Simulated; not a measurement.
# BN: LAPW beside PAW

Does the method matter for BN? The same cell, functional and mesh are run with all-electron LAPW, PAW on the default files and datasets made for this crystal.

Program: an electronic-structure code. Level of theory: DFT PBEsol, scalar-relativistic. These are calculated values, not measurements.

**What is known from experiment.**

Q: Is the gap direct or indirect, and at what energy does it appear?

A: In bulk crystals it is indirect. Photoluminescence at 8 K from crystals grown at high pressure and temperature shows phonon-assisted lines at 5.76, 5.79, 5.86 and 5.89 eV, which the authors take as proof of an indirect gap [3]. Reflectance of a bulk crystal at 10 K has a maximum at 6.1 eV, assigned to direct excitons [6]. A film laid down on sapphire by pulsed laser deposition absorbs most strongly near 214 nm at room temperature, and a Tauc plot was read as a direct gap of about 5.95 eV [8]. That reading is doubtful as a band gap, since the Tauc construction assumes band-to-band absorption without excitonic effects and the edge here is strongly excitonic. An exciton lies below the quasiparticle gap of its own kind, direct or indirect, by its binding energy, some tenths of an eV, and the phonon-assisted lines lie lower still by the energy of the emitted phonon.

Q: How wide are the valence bands?

A: Angle-resolved photoemission at 25 K, on a bulk-like flake exfoliated onto Nb-doped TiO₂, gives 6.8 eV for the π band and 19.4 eV for the π and σ bands together [5].

Q: What are the zone-centre phonon frequencies?

A: The high-frequency in-plane E₂g Raman mode lies at 1366.6 ± 0.2 cm⁻¹ as a mean over six bulk crystals [1], and at 1365.46 ± 0.04 cm⁻¹ in a floating-zone crystal of natural isotopic composition at 295 K [2]. The difference of 1.1 cm⁻¹ exceeds both stated errors and may come from spectrometer calibration. The interlayer shear mode of the same floating-zone crystal is at 51.78 ± 0.09 cm⁻¹ [2]. The infrared-active in-plane E₁u TO mode, fitted to room-temperature reflectance of three epitaxial films on sapphire between 8 and 60 nm thick, falls between 1367.15 and 1368.66 cm⁻¹ [7]; strain may contribute to this spread.

Q: How strongly do the layers bind?

A: Force microscopy on small mesas in ambient air at room temperature gives a cohesion energy of 0.326 ± 0.026 J/m² when the layers are pulled apart and 0.372 ± 0.015 J/m² when they are sheared [4]. The authors suggest that a little friction raises the shear result [4]. The first value is therefore the better one to set beside a calculated interlayer binding energy.

Q: What does pressure do?

A: Earlier work quoted in [3] found that the absorption edge moves down by 36 ± 1 meV/GPa up to 2.3 GPa. Other earlier measurements, also quoted there, show the high- and low-frequency E₂g modes rising by about 4 and 5 cm⁻¹/GPa between 0 and 11 GPa, and place the change to wurtzite BN near 13 GPa [3]. That pressure probably marks a kinetic onset on compression, so it is not a test of the enthalpy crossing between the two phases.

Sources

[1] "Raman Signature and Phonon Dispersion of Atomically Thin Boron Nitride" (2020, arXiv:2008.01656)
[2] "Growth of hexagonal BN crystals by traveling-solvent floating zone" (2024, arXiv:2412.17195)
[3] "Spontaneous emission of color centers at 4eV in hexagonal boron nitride under hydrostatic pressure" (2019, arXiv:1905.07985)
[4] "Direct measurements of interfacial adhesion in 2D materials and van der Waals heterostructures in ambient air" (2020, doi:10.1038/s41467-020-19411-7)
[5] "Electronic Structure of Exfoliated and Epitaxial Hexagonal Boron Nitride" (2018, arXiv:1807.11252)
[6] "Direct band-gap crossover in epitaxial monolayer boron nitride" (2019, doi:10.1038/s41467-019-10610-5)
[7] "Temperature induced giant shift of phonon energy in epitaxial boron nitride layers" (2022, arXiv:2204.12905)
[8] "Unidirectional domain growth of hexagonal boron nitride thin films" (2022, arXiv:2208.09469)

The runs below aren't set against these values.

**1. The structure to begin with**

Symmetry: P6_3/mmc, No. 194, hexagonal system. The conventional cell has a = 2.504 Å, b = 2.504 Å, c = 6.661 Å, α = 90.00°, β = 90.00°, γ = 120.00°. B (site symmetry -6m2) has 3 N at 1.45 Å in its first shell of neighbours. N (site symmetry -6m2) is surrounded by 3 B at 1.45 Å.

Coordinates:

```cif
data_structure
_symmetry_space_group_name_H-M 'P 1'
_symmetry_Int_Tables_number 1
_cell_length_a 2.5040
_cell_length_b 2.5040
_cell_length_c 6.6612
_cell_angle_alpha 90.000
_cell_angle_beta 90.000
_cell_angle_gamma 120.000
_cell_volume 36.17
loop_
_atom_site_label
_atom_site_type_symbol
_atom_site_fract_x
_atom_site_fract_y
_atom_site_fract_z
_atom_site_occupancy
B1 B 0.33333 0.66667 0.25000 1
B2 B 0.66667 0.33333 0.75000 1
N1 N 0.33333 0.66667 0.75000 1
N2 N 0.66667 0.33333 0.25000 1
```

Structure: COD 9008997, as refined from experiment and not relaxed.

Atoms are numbered in the order of the input: B1, B2, N3, N4.

**2. All-electron LAPW**

Contents of input.yaml:

```yaml
crystal:
  lattice:
    - [2.5039917043, 0.0, 0.0]
    - [-1.2519958522, 2.1685204268, 0.0]
    - [0.0, 0.0, 6.6612]
  atoms:
    - { symbol: B, position: [0.3333333333, 0.6666666667, 0.25] }
    - { symbol: B, position: [0.6666666667, 0.3333333333, 0.75] }
    - { symbol: "N", position: [0.3333333333, 0.6666666667, 0.75] }
    - { symbol: "N", position: [0.6666666667, 0.3333333333, 0.25] }
kpoints:
  mp_grid: { grid: [11, 11, 4] }
  band_path:
    path:
      - [0.0, 0.0, 0.0]
      - [0.5, 0.0, 0.0]
      - [0.3333333333, 0.3333333333, 0.0]
      - [0.0, 0.0, 0.0]
      - [0.0, 0.0, 0.5]
      - [0.5, 0.0, 0.5]
      - [0.3333333333, 0.3333333333, 0.5]
      - [0.0, 0.0, 0.5]
      - [0.5, 0.0, 0.5]
    npoints: 14
scf:
  occupations: { method: fermi_dirac, width: 0.03 }
hamiltonian:
  xc: pbesol
  pseudopotentials: { kind: all_electron, lapw: { basis_error: 0.0005 } }
output:
  forces: true
  stress: true
  eigenvalues: true
  populations: true
  dos: { projected: true, de: 0.2, e_range: [-14, 8] }
```

Command:

```console
$ dft run input.yaml --threads 1 --pin off --max-ram 4096MiB --backend cpu --events-out ev --progress --plain --runs-dir out
```

The log of the run, cut to the lines that bear on the results:

```text
B: projections on atomic orbitals take those of the free atom 1s2 2s2 2p1, of charge +0.00 (hamiltonian.pseudopotentials.projection_atoms)
N: projections on atomic orbitals take those of the free atom 1s2 2s2 2p3, of charge +0.00 (hamiltonian.pseudopotentials.projection_atoms)
LAPW: plane waves up to 12.246 Å⁻¹, error target 5.0e-4 eV per atom; small_component_spin mean_spin; B in spheres of 0.685 Å, 5 of its electrons in bands, Dirac shells []; N in spheres of 0.760 Å, 7 of its electrons in bands, Dirac shells []
[...]
Pseudopotentials: kind: all_electron
Pseudopotential: B, LAPW, valence charge 5, Koelling and Harmon's equation, gaussian nucleus
Pseudopotential: N, LAPW, valence charge 7, Koelling and Harmon's equation, gaussian nucleus
Functional definition: PBEsol
[...]
Crystal: 4 atoms, lattice volume = 36.170 Å³
Basis set: ecut = 571.3483709821421 eV, 1117 PW (Γ), exchange–correlation at level 2
Bands: 16, of which v1, the nominal top of the filled ones, is band 12 counted from 1 (11 counted from 0)
Symmetry: 24 space group operations
Space group: P63/mmc (ITA 194), of the structure as read, at distance tolerance 3.3e-5 Å
k-points: 48 of 484
[...]
SCF iter   1: F=—  HF=-4323.920723 eV  |F-HF|=—  |Δ(HF+E_count)|=         —  Δρ=1.53e-1  dr2=8.32e0  ethr=3.46e-2  ⟨swp⟩=2.2  Hψ=5504  notcnv=0
[...]
the basis was enlarged: its passes take 137.0 KiB over the memory plan, 1 of 1 planned eigensolver slots
[...]
SCF iter   7: F=-4320.400898 eV  HF=-4320.400898 eV  |F-HF|=5.52e-10  |Δ(HF+E_count)|=   2.46e-7  Δρ=1.44e-6  dr2=3.41e-10  ethr=9.38e-10  ⟨swp⟩=3.0  Hψ=1984  notcnv=0
[...]
the search or the solves at the SCF's close seem to have found levels that the self-consistency loop had missed (the run counts 1). By its estimate they hold under 1e-12 electrons; where the run keeps them, the occupations were computed again with them
NSCF: frozen V_eff on 113 k-points
SCF converged after 7 iterations
Free energy (F): -4320.400898 eV
[...]
E sigma→0 (E₀):  -4320.400898 eV
Fermi energy:    6.966098 eV
[...]
--- Forces (eV/Å), atoms counted from 1 ---
  atom   1  B      0.00000000    -0.00000000     0.00000000
  atom   2  B     -0.00000000     0.00000000     0.00000000
  atom   3  N      0.00000000    -0.00000000     0.00000000
  atom   4  N     -0.00000000     0.00000000     0.00000000
[...]
--- Stress (GPa, compression-positive) ---
        0.192061       0.000000       0.000000
        0.000000       0.192061       0.000000
        0.000000       0.000000       0.855722
  P = ⅓ Tr σ = 0.4133 GPa (4.133 kbar)
--- Band table (eV; the first three rows and the last of 48) ---
  k-point 0: bands = ["-368.0138", "-368.0138", "-165.7616", "-165.7615", "-12.9433", "-12.6471", "-1.4637", "0.6826", "3.5000", "3.5000", "3.5365", "3.5365", "9.8531", "14.9530", "16.3225", "16.3225"]
[...]
--- Löwdin populations: 4 sites ---
  site symbol       q [e]
     0      B      4.5789
     1      B      4.5789
     2      N      7.3662
     3      N      7.3662
  spilling = 0.004573 (of n_electrons = 24.000000)
```

Wall time 39 s (1 thread of Arm Neoverse V1, shared host); peak memory 0.43 GiB.

This run gives: pressure 0.41 GPa; gap 4.14 eV, indirect from K–Γ to M.

At the corners of the path (eV, zero at the valence-band top):

| point | band 9 | band 10 | band 11 | band 12 | band 13 | band 14 | band 15 |
| --- | --- | --- | --- | --- | --- | --- | --- |
| Γ | -1.35 | -1.35 | -1.32 | -1.32 | 5.00 | 10.10 | 11.47 |
| M | -4.18 | -4.12 | -1.50 | -0.48 | 4.14 | 5.54 | 9.41 |
| K | -7.16 | -7.16 | -0.13 | -0.13 | 4.76 | 4.76 | 10.49 |
| Γ | -1.35 | -1.35 | -1.32 | -1.32 | 5.00 | 10.10 | 11.47 |
| A | -1.34 | -1.34 | -1.34 | -1.34 | 7.38 | 7.38 | 11.53 |
| L | -4.15 | -4.15 | -0.97 | -0.97 | 4.61 | 4.61 | 9.81 |
| H | -7.17 | -7.17 | -0.04 | -0.04 | 4.54 | 4.54 | 11.71 |
| A | -1.34 | -1.34 | -1.34 | -1.34 | 7.38 | 7.38 | 11.53 |
| L | -4.15 | -4.15 | -0.97 | -0.97 | 4.61 | 4.61 | 9.81 |

States per cell in windows of 1 eV (zero at the valence-band top; grid of 0.20 eV, so sharp peaks spill over the borders):

| from | to | total | N 2p | B 2p | B 2s |
| --- | --- | --- | --- | --- | --- |
| -9 | -8 | 1.33 | 0.86 | 0.21 | 0.22 |
| -8 | -7 | 0.84 | 0.54 | 0.13 | 0.12 |
| -7 | -6 | 0.95 | 0.61 | 0.15 | 0.14 |
| -6 | -5 | 1.39 | 0.87 | 0.35 | 0.12 |
| -5 | -4 | 2.07 | 1.34 | 0.61 | 0.09 |
| -4 | -3 | 1.58 | 1.06 | 0.47 | 0.04 |
| -3 | -2 | 1.57 | 1.11 | 0.43 | 0.02 |
| -2 | -1 | 1.36 | 1.06 | 0.30 | 0.00 |
| -1 | 0 | 0.90 | 0.81 | 0.08 | 0.00 |
| 0 | 1 | 0.00 | 0.00 | 0.00 | 0.00 |
| 1 | 2 | 0.00 | 0.00 | 0.00 | 0.00 |
| 2 | 3 | 0.00 | 0.00 | 0.00 | 0.00 |
| 3 | 4 | 0.00 | 0.00 | 0.00 | 0.00 |
| 4 | 5 | 0.67 | 0.05 | 0.59 | 0.00 |
| 5 | 6 | 1.08 | 0.18 | 0.80 | 0.02 |
| 6 | 7 | 0.86 | 0.18 | 0.49 | 0.04 |
| 7 | 8 | 0.82 | 0.20 | 0.40 | 0.04 |

(Part 1 of 2 ends here.)
